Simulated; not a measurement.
# ZnSe2: element swaps in one structure

What happens to the structure of ZnSe2 under Zn → Cu? Each swap replaces an element on all its sites; cell and atoms are relaxed again.

Computed with an electronic-structure code (DFT PBEsol, scalar-relativistic, plane waves, PAW, unless a step's input says otherwise).

1 further run of the same task is left out (set aside as unsound or not needed).

**1. The structure to begin with**

The structure is cubic, space group Pa-3 (No. 205). The conventional cell has a = 6.239 Å, b = 6.239 Å, c = 6.239 Å, α = 90.00°, β = 90.00°, γ = 90.00°. Around Zn (site symmetry -3) lie 6 Se at 2.62 Å. Around Se (site symmetry 3) lie 1 Se at 2.38 Å and 3 Zn at 2.62 Å.

Structure file:

```cif
data_structure
_symmetry_space_group_name_H-M 'P 1'
_symmetry_Int_Tables_number 1
_cell_length_a 6.2392
_cell_length_b 6.2392
_cell_length_c 6.2392
_cell_angle_alpha 90.000
_cell_angle_beta 90.000
_cell_angle_gamma 90.000
_cell_volume 242.88
loop_
_atom_site_label
_atom_site_type_symbol
_atom_site_fract_x
_atom_site_fract_y
_atom_site_fract_z
_atom_site_occupancy
Zn1 Zn 0.50000 0.50000 0.00000 1
Zn2 Zn 0.50000 0.00000 0.50000 1
Zn3 Zn 0.00000 0.50000 0.50000 1
Zn4 Zn 0.00000 0.00000 0.00000 1
Se1 Se 0.10996 0.89004 0.39004 1
Se2 Se 0.89004 0.39004 0.10996 1
Se3 Se 0.39004 0.10996 0.89004 1
Se4 Se 0.60996 0.60996 0.60996 1
Se5 Se 0.89004 0.10996 0.60996 1
Se6 Se 0.10996 0.60996 0.89004 1
Se7 Se 0.60996 0.89004 0.10996 1
Se8 Se 0.39004 0.39004 0.39004 1
```

It goes back to an entry of the Materials Project, which need not be the stable form.

This cell was relaxed beforehand with the same method: volume 20.24 Å³/atom, gap on the mesh 0.72 eV.

**2. Swap Zn → Cu**

CuSe2 starts from the relaxed positions of ZnSe2, with all lengths scaled by 1.018, a guess from tabulated radii. Atoms that may carry a moment start with parallel spins.

**3. A first look at the start (CuSe2)**

File input.yaml:

```yaml
crystal:
  lattice:
    - [6.3531787869, 0.0, 0.0]
    - [0.0, 6.3531787869, 0.0]
    - [0.0, 0.0, 6.3531787869]
  atoms:
    - { symbol: Cu, position: [0.5, 0.5, 0.0], spin: 1.0 }
    - { symbol: Cu, position: [0.5, 0.0, 0.5], spin: 1.0 }
    - { symbol: Cu, position: [0.0, 0.5, 0.5], spin: 1.0 }
    - { symbol: Cu, position: [0.0, 0.0, 0.0], spin: 1.0 }
    - { symbol: Se, position: [0.1099629541, 0.8900370459, 0.3900370459] }
    - { symbol: Se, position: [0.8900370459, 0.3900370459, 0.1099629541] }
    - { symbol: Se, position: [0.3900370459, 0.1099629541, 0.8900370459] }
    - { symbol: Se, position: [0.6099629541, 0.6099629541, 0.6099629541] }
    - { symbol: Se, position: [0.8900370459, 0.1099629541, 0.6099629541] }
    - { symbol: Se, position: [0.1099629541, 0.6099629541, 0.8900370459] }
    - { symbol: Se, position: [0.6099629541, 0.8900370459, 0.1099629541] }
    - { symbol: Se, position: [0.3900370459, 0.3900370459, 0.3900370459] }
basis:
  ecutwfc: 420
kpoints:
  mp_grid: { grid: [4, 4, 4] }
hamiltonian:
  xc: pbesol
scf:
  occupations: { method: gaussian, width: 0.1 }
  lower_state_search: "off"
output:
  forces: true
  stress: true
  eigenvalues: true
  populations: true
magnetization:
  spin_polarized: true
```

Command:

```sh
$ dft run input.yaml --threads 2 --pin off --max-ram 5120MiB --backend cpu --events-out ev --progress --plain --runs-dir out
```

The program printed, shortened:

```text
Warning: RAYON_NUM_THREADS=2 ignored (pool sized by the plan → 2); use --threads N
[...]
Pseudopotentials: kind: paw
Pseudopotential: Cu, paw, valence charge 19, recommended cutoff 420 eV (normal), Cu.paw
Pseudopotential: Se, paw, valence charge 16, recommended cutoff 420 eV (normal), Se.paw
Functional definition: PBEsol
[...]
Crystal: 12 atoms, lattice volume = 256.433 Å³
Basis set: ecut = 420 eV, 4945 PW (Γ), exchange–correlation on 90×90×90 points (8 copies of the dense FFT grid, shifted against one another)
Bands: 125, of which v1, the nominal top of the filled ones, is band 102 counted from 1 (101 counted from 0)
Symmetry: 24 space group operations
Space group: Pa-3 (ITA 205), of the structure as read, at distance tolerance 6.4e-5 Å
Magnetic group: BNS 205.33 (UNI 1535), of the structure as read, at distance tolerance 6.4e-5 Å
k-points: 11 of 64
[...]
Starting moments: Σ|m| = 4 μB on 4 of 12 sites
[...]
SCF iter   1: F=—  HF=-69749.198963 eV  |F-HF|=—  |Δ(HF+E_count)|=         —  Δρ=6.38e-2 (↑6.38e-2 ↓3.43e-2)  dr2=3.68e0  dr2_m=4.94e0  M=1.194 μB ∫|m|=1.286 μB  β_m=0.30  ethr=1.80e-3  ⟨swp⟩=1.9  Hψ=12221  notcnv=0
[...]
spin=Collinear: Kerker preconditioning applied to the charge; magnetization (m = ρ↑ − ρ↓) channel mixes plain (no charge-response kernel on spin).
[...]
spin-set hold released at iteration 8 (site moments contracting): the magnetisation degrees of freedom join the quasi-Newton model from the next iteration; the mixer history was flushed
[...]
WARN: the starting moments were not kept: the SCF closed with an absolute magnetisation of 6.8e-6 μB, where they sum to 4 μB in size (4 sites). That is at most 0.1 of that sum. Measured as dr2_m measures the in/out step, that magnetisation stands 3.4e-12 eV from none, at or under the [...]
SCF converged after 17 iterations
Magnetization: -0.0000 μB (102.0000 up, 102.0000 down)
Absolute magnetization: 0.0000 μB (∫|ρ↑−ρ↓|, with the PAW one-centre terms)
Spin contamination: 0.0000 ħ² per cell (⟨S²⟩ above its minimum at these occupations)
[...]
Free energy (F): -69748.931006 eV
[...]
E sigma→0 (E₀):  -69748.908816 eV
Entropy (-TS):   -0.044380 eV (-3.698 meV/atom)
Fermi energy:    9.098704 eV
[...]
--- Forces (eV/Å), atoms counted from 1 ---
  atom   1  Cu     0.00000000     0.00000000     0.00000000
  atom   2  Cu     0.00000000    -0.00000000     0.00000000
  atom   3  Cu     0.00000000     0.00000000    -0.00000000
  atom   4  Cu     0.00000000    -0.00000000     0.00000000
  atom   5  Se    -0.16078009     0.16078009     0.16078009
  atom   6  Se     0.16078009     0.16078009    -0.16078009
  atom   7  Se     0.16078009    -0.16078009     0.16078009
  atom   8  Se    -0.16078009    -0.16078009    -0.16078009
[...]
--- Stress (GPa, compression-positive) ---
       -8.824337       0.000000       0.000000
        0.000000      -8.824337       0.000000
        0.000000       0.000000      -8.824337
  P = ⅓ Tr σ = -8.8243 GPa (-88.243 kbar)
--- Band table (eV; the first three rows and the last of 22) ---
[...]
--- Löwdin populations: 12 sites ---
  site symbol       q [e]    m [muB]
     0     Cu     18.3545    -0.0000
     1     Cu     18.3545    -0.0000
     2     Cu     18.3545    -0.0000
     3     Cu     18.3545    -0.0000
     4     Se     16.2231     0.0000
     5     Se     16.2231     0.0000
     6     Se     16.2231     0.0000
     7     Se     16.2231     0.0000
     8     Se     16.2231     0.0000
     9     Se     16.2231     0.0000
    10     Se     16.2231     0.0000
    11     Se     16.2231     0.0000
  spilling = 0.003909 (of n_electrons = 204.000000)
```

Run time: 2.4 min. Hardware: 2 threads of AMD EPYC (Zen 3), shared host; peak memory 1 GiB.

Per atom:

```csv
atom,Löwdin electrons
Cu1,18.35
Cu2,18.35
Cu3,18.35
Cu4,18.35
Se5,16.22
Se6,16.22
Se7,16.22
Se8,16.22
Se9,16.22
Se10,16.22
Se11,16.22
Se12,16.22
```

The Löwdin counts miss 0.80 of the 204 electrons, which the atomic orbitals do not span, so they are no charges.

From the probe: pressure -8.8 GPa, largest force 0.28 eV/Å, gap on this mesh none (metal). Stress or forces are large, so a loose relaxation on a coarse mesh comes first.

**4. Coarse relaxation (CuSe2)**

input.yaml, as its differences from that of step 3:

```diff
@@ -6,6 +6,6 @@
   atoms:
-    - { symbol: Cu, position: [0.5, 0.5, 0.0], spin: 1.0 }
-    - { symbol: Cu, position: [0.5, 0.0, 0.5], spin: 1.0 }
-    - { symbol: Cu, position: [0.0, 0.5, 0.5], spin: 1.0 }
-    - { symbol: Cu, position: [0.0, 0.0, 0.0], spin: 1.0 }
+    - { symbol: Cu, position: [0.5, 0.5, 0.0] }
+    - { symbol: Cu, position: [0.5, 0.0, 0.5] }
+    - { symbol: Cu, position: [0.0, 0.5, 0.5] }
+    - { symbol: Cu, position: [0.0, 0.0, 0.0] }
     - { symbol: Se, position: [0.1099629541, 0.8900370459, 0.3900370459] }
@@ -26,3 +26,2 @@
   occupations: { method: gaussian, width: 0.1 }
-  lower_state_search: "off"
 output:
@@ -31,4 +30,6 @@
   eigenvalues: true
-  populations: true
-magnetization:
-  spin_polarized: true
+relax:
+  adjacent_minimum: "off"
+  f_tol: 0.05
+  max_steps: 60
+  cell: { stress_tol: 0.5 }
```

Command:

```sh
$ dft run input.yaml --threads 2 --pin off --max-ram 5120MiB --backend cpu --events-out ev --progress --plain --runs-dir out
```

The program printed:

```text
Warning: RAYON_NUM_THREADS=2 ignored (pool sized by the plan → 2); use --threads N
Engine: dft, x86_64-unknown-linux-gnu
[... 4 set-up lines as earlier in the session ...]
  exchange = pbesol_x
  correlation = pbesol_c
Crystal: 12 atoms, lattice volume = 256.433 Å³
Basis set: ecut = 420 eV, 4945 PW (Γ), exchange–correlation on 90×90×90 points (8 copies of the dense FFT grid, shifted against one another)
Bands: 123, of which v1, the nominal top of the filled ones, is band 102 counted from 1 (101 counted from 0)
[... 2 set-up lines as earlier in the session ...]
k-points: 11 of 64
Non-local potential: Cu, projectors of the file, l = 0: 3, l = 1: 2, l = 2: 3, l = 3: 1
Non-local potential: Se, projectors of the file, l = 0: 2, l = 1: 2, l = 2: 3, l = 3: 1
PAW form: soft (Blöchl's): semilocal exchange-correlation on the pseudo side does not see the compensation charge
PAW frozen core: Cu, regenerated for the run's functional, and the local potential with it (the file was generated under x = pbe(κ = 0.804, μ = 0.2195149727645171), c = pbe(β = 0.06672455060314922))
PAW frozen core: Se, regenerated for the run's functional, and the local potential with it (the file was generated under x = pbe(κ = 0.804, μ = 0.2195149727645171), c = pbe(β = 0.06672455060314922))
PAW one-centre angular grid: Cu, 590 points (default); XC on 64 Gauss nodes
PAW one-centre angular grid: Se, 590 points (default); XC on 64 Gauss nodes
Initial density: superposition of atomic densities (neutral atoms: chi_scale 0, normalization atom), corrected by the library's trained network
Initial wavefunctions: pseudopotential atomic-orbital guess
Functional: x = pbesol(κ = 0.804, μ = 0.12345679012345678), c = pbesol(β = 0.046)
SCF iter   1: F=—  HF=-69748.966511 eV  |F-HF|=—  |Δ(HF+E_count)|=         —  Δρ=1.12e-2  dr2=1.91e-1  ethr=1.77e-3  ⟨swp⟩=5.6  Hψ=4741  notcnv=0  defer=40
preconditioner: auto → LDOS  [metal: Δε(μ)=0.075 eV  Ē_g=9.111 eV  σ=0.100 eV  W_gap=0.38  n_scr=80 (ndim 8)  ℏωp=22.2 eV  f_vac=0.029  D(μ)=8.86/eV (n_scr^D=80)  β→1.0]
SCF iter   2: F=—  HF=-69748.958699 eV  |F-HF|=—  |Δ(HF+E_count)|=   7.81e-3  Δρ=6.15e-3  dr2=4.76e-2  ethr=9.37e-5  ⟨swp⟩=2.0  Hψ=2759  notcnv=0  defer=156
SCF iter   3: F=—  HF=-69748.935350 eV  |F-HF|=—  |Δ(HF+E_count)|=   2.33e-2  Δρ=3.90e-3  dr2=3.17e-2  ethr=2.34e-5  ⟨swp⟩=2.0  Hψ=2369  notcnv=0  defer=156
SCF iter   4: F=—  HF=-69748.933613 eV  |F-HF|=—  |Δ(HF+E_count)|=   1.74e-3  Δρ=2.91e-3  dr2=1.55e-2  ethr=1.55e-5  ⟨swp⟩=1.0  Hψ=1197  notcnv=0  defer=156
SCF iter   5: F=—  HF=-69748.931276 eV  |F-HF|=—  |Δ(HF+E_count)|=   2.34e-3  Δρ=8.04e-4  dr2=1.26e-3  ethr=7.59e-6  ⟨swp⟩=2.0  Hψ=1371  notcnv=0  defer=156
SCF iter   6: F=—  HF=-69748.931097 eV  |F-HF|=—  |Δ(HF+E_count)|=   1.79e-4  Δρ=1.29e-4  dr2=2.62e-5  ethr=6.18e-7  ⟨swp⟩=2.0  Hψ=1498  notcnv=0  defer=156
SCF iter   7: F=—  HF=-69748.931006 eV  |F-HF|=—  |Δ(HF+E_count)|=   9.04e-5  Δρ=4.48e-5  dr2=4.08e-6  ethr=1.29e-8  ⟨swp⟩=2.2  Hψ=1919  notcnv=0  defer=156
SCF iter   8: F=-69748.931006 eV  HF=-69748.931006 eV  |F-HF|=3.64e-9  |Δ(HF+E_count)|=   3.50e-7  Δρ=5.09e-6  dr2=5.64e-8  ethr=4.90e-11  ⟨swp⟩=9.2  Hψ=7484  notcnv=0
SCF 1 converged in 8 iterations: F = -69748.931006 eV  dr2 = 5.64e-8
relax step   1: F+E_penalty+E_count = -69748.93100613 eV  Δ(F+E_penalty+E_count) = +0.000e0 eV  max|allowed force component| = 1.608e-1 eV/Å  Δτ_max = 0.0000 Å  P = -8.824 GPa  Ω = 256.433 Å³  (8 SCF iters, dr2 threshold 1.00e-7 eV, accepted)
[... 15 lines left out ...]
relax step   2: F+E_penalty+E_count = -69750.04086207 eV  Δ(F+E_penalty+E_count) = -1.110e0 eV  max|allowed force component| = 1.222e-1 eV/Å  Δτ_max = 0.0244 Å  P = +0.259 GPa  Ω = 220.702 Å³  energy of the carried Pulay correction = +7.688e-3 eV  (8 SCF iters, dr2 threshold 1.20e-6 eV, accepted)
[... 11 lines left out ...]
relax step   3: F+E_penalty+E_count = -69750.05100599 eV  Δ(F+E_penalty+E_count) = -1.014e-2 eV  max|allowed force component| = 4.358e-2 eV/Å  Δτ_max = 0.0096 Å  P = +0.087 GPa  Ω = 220.360 Å³  energy of the carried Pulay correction = +7.767e-3 eV  (6 SCF iters, dr2 threshold 9.33e-7 eV, accepted)
[... 10 lines left out ...]
relax step   4: F+E_penalty+E_count = -69750.04161516 eV  Δ(F+E_penalty+E_count) = +9.391e-3 eV  max|allowed force component| = 4.377e-2 eV/Å  Δτ_max = 0.0000 Å  P = +0.095 GPa  Ω = 220.360 Å³  stress off target by 9.46e-2 GPa  SCF on the basis re-selected at this cell (its energy is not comparable with the rows above)  (6 SCF iters)
basis re-selected at this cell: Δ(F+E_penalty+E_count) = +9.391e-3 eV, ΔP = +0.007 GPa vs the last step (what re-selecting the basis moved, of the pressure what is left beyond the Pulay correction that the steps carried, after the strain that the cell walked since its last selection, with what the two solves' SCF thresholds leave and, on support functions, any second-order correction that the steps lacked; it is no measure of the basis error at this ecutwfc). This SCF's stress stands 9.46e-2 GPa from its target on what of the cell is left free (relax.cell.stress_tol is 5.00e-1 GPa) and its largest allowed force component is 4.38e-2 eV/Å (relax.f_tol is 5.00e-2 eV/Å): within both
SCF converged after 6 iterations
Free energy (F): -69750.041615 eV
Harris-Foulkes:  -69750.041615 eV  (|F-HF|=6.84e-10)
Internal energy: -69749.996901 eV  (E = F + TS)
E sigma→0 (E₀):  -69750.019258 eV
Entropy (-TS):   -0.044714 eV (-3.726 meV/atom)
Fermi energy:    11.659719 eV
--- Per-component energies (eV) ---
  E_band       = -4536.835083
  E_kinetic    = 2143.790114
  E_local      = -36839.131535  (includes V_loc(G=0)·N_el)
  E_nonlocal   = -3150.541320
  E_hartree    = 17319.019695
  E_xc         = -1180.158354
  E_vxc        = -1243.054834  (∫ρ·V_xc dr)
  E_paw        = -21464.704910  (= ΣΔE_a)
  E_vpaw       = -85.940151  (= ΣTr[D̂ρ^β])
  E_aug_tail   = -0.003842  (compensation charges beyond the density's cutoff)
  E_ewald      = -26587.159161
  E_core_change = 8.892412  (= ΣΔE_core)
  E_smearing   = -0.044714  (= −TS)
  E_closure    = -0.000000  (closes the sum)
  Σ components = -69750.041615   (vs F -69750.041615, Δ=0.00e0)
--- Forces (eV/Å), atoms counted from 1 ---
  atom   1  Cu     0.00000000    -0.00000000     0.00000000
  atom   2  Cu    -0.00000000     0.00000000    -0.00000000
  atom   3  Cu     0.00000000     0.00000000     0.00000000
  atom   4  Cu     0.00000000     0.00000000    -0.00000000
  atom   5  Se     0.04376669    -0.04376669    -0.04376669
  atom   6  Se    -0.04376669    -0.04376669     0.04376669
  atom   7  Se    -0.04376669     0.04376669    -0.04376669
  atom   8  Se     0.04376669     0.04376669     0.04376669
  atom   9  Se    -0.04376669     0.04376669     0.04376669
  atom  10  Se     0.04376669     0.04376669    -0.04376669
  atom  11  Se     0.04376669    -0.04376669     0.04376669
  atom  12  Se    -0.04376669    -0.04376669    -0.04376669
  max |Σ_I F_I| component: 1.39e-17 eV/Å
--- Stress (GPa, compression-positive) ---
        0.094588       0.000000       0.000000
        0.000000       0.094588       0.000000
        0.000000       0.000000       0.094588
  P = ⅓ Tr σ = 0.0946 GPa (0.946 kbar)
--- Band table (eV; the first three rows and the last of 11) ---
  k-point 0: bands = ["-100.7281", "-100.7281", "-100.7281", "-100.7281", "-58.2627", "-58.2627", "-58.2627", "-58.2626", "-58.2626", "-58.2626", "-58.2626", "-58.2626", "-58.2568", "-58.2568", "-58.2568", "-58.2568", "-36.8523", "-36.8523", "-36.8523", "-36.8516", "-36.7743", "-36.7743", "-36.7743", "-36.7736", "-36.7736", "-36.7732", "-36.7732", "-36.7732", "-36.7708", "-36.7697", "-36.7697", "-36.7697", "-36.7490", "-36.7490", "-36.7490", "-36.7490", "-36.7490", "-36.7486", "-36.7486", "-36.7486", "-36.6317", "-36.6317", "-36.6317", "-36.6312", "-36.6312", "-36.6312", "-36.6306", "-36.6306", "-36.6291", "-36.6291", "-36.6291", "-36.6287", "-36.6287", "-36.6284", "-36.6284", "-36.6284", "-4.3060", "-2.8639", "-2.8639", "-2.8639", "-0.7653", "-0.7653", "-0.7653", "0.0495", "5.9012", "5.9012", "5.9012", "6.2872", "6.2872", "6.2872", "6.6065", "6.6065", "6.6065", "7.0126", "7.0929", "7.0929", "7.6865", "7.6865", "7.6865", "7.8136", "7.8136", "8.6951", "8.6951", "8.6951", "8.8361", "8.8361", "8.8679", "8.8679", "8.8679", "8.9147", "8.9147", "8.9147", "8.9307", "9.0384", "9.0384", "9.0384", "9.8521", "9.8521", "9.8521", "12.0793", "12.0793", "12.0793", "12.4175", "12.8635", "12.8635", "14.1827", "14.1827", "14.1827", "15.2277", "17.2855", "17.2855", "17.2855", "17.9446", "17.9446", "17.9446", "19.0794", "19.0913", "19.0913", "19.0913", "19.1848", "19.1848", "19.1848", "19.5121"]
[... 3 lines left out ...]
--- Relaxed structure (3 steps of the walk, 3 accepted, 1 SCFs on fresh bases) ---
  F+E_penalty+E_count = -69750.04161516 eV   max|allowed force component| = 4.377e-2 eV/Å   (the final SCF, on the basis selected at the relaxed cell)
  cell:  # Å, volume = 220.3600 Å³
    - [6.040101824473148, 0.0, 0.0]
    - [0.0, 6.040101824473148, 0.0]
    - [-2.0543252740130515e-33, 0.0, 6.040101824473148]
  atoms:
    - { symbol: Cu, position: [0.5, 0.5, -5.688502343221134e-20] }
    - { symbol: Cu, position: [0.5, -1.3652405623730716e-19, 0.5] }
    - { symbol: Cu, position: [-3.413101405932712e-20, 0.5, 0.5] }
    - { symbol: Cu, position: [-3.413101405932753e-20, -1.365240562373072e-19, -5.688502343221122e-20] }
    - { symbol: Se, position: [0.11305643305341223, 0.8869435669465877, 0.3869435669465878] }
    - { symbol: Se, position: [0.8869435669465877, 0.38694356694658777, 0.11305643305341223] }
    - { symbol: Se, position: [0.38694356694658777, 0.11305643305341223, 0.8869435669465877] }
    - { symbol: Se, position: [0.6130564330534122, 0.6130564330534122, 0.6130564330534122] }
    - { symbol: Se, position: [0.8869435669465877, 0.11305643305341223, 0.6130564330534122] }
    - { symbol: Se, position: [0.11305643305341223, 0.6130564330534122, 0.8869435669465877] }
    - { symbol: Se, position: [0.6130564330534122, 0.8869435669465877, 0.11305643305341223] }
    - { symbol: Se, position: [0.38694356694658777, 0.38694356694658777, 0.38694356694658777] }
```

Wall time 2.4 min (2 threads of AMD EPYC (Zen 3), shared host); peak memory 0.84 GiB.

Step by step:

| step | energy from step 1 (eV/cell) | largest force component (eV/Å) | pressure (GPa) | volume (Å³) |
| --- | --- | --- | --- | --- |
| 1 | 0.0000 | 0.1608 | -8.82 | 256.43 |
| 2 | -1.1099 | 0.1222 | 0.26 | 220.70 |
| 3 | -1.1200 | 0.0436 | 0.09 | 220.36 |
| 4 | -1.1106 | 0.0438 | 0.09 | 220.36 |

Step 1 is the start. Step 4 repeats the geometry before it on a plane-wave basis chosen anew for that cell, so its energy need not be comparable with the rows above.

|  | before | after | change |
| --- | --- | --- | --- |
| a (Å) | 6.353 | 6.040 | -4.9 % |
| b (Å) | 6.353 | 6.040 | -4.9 % |
| c (Å) | 6.353 | 6.040 | -4.9 % |
| volume (Å³/atom) | 21.37 | 18.36 | -14.1 % |
| shortest distance (Å) | 2.420 | 2.366 | -2.3 % |
| space group (0.01 Å) | Pa-3 | Pa-3 | same |

Forces and stress were held to the start's 24 operations: a distortion of lower symmetry was not tested.

[end of part 1 of 2]
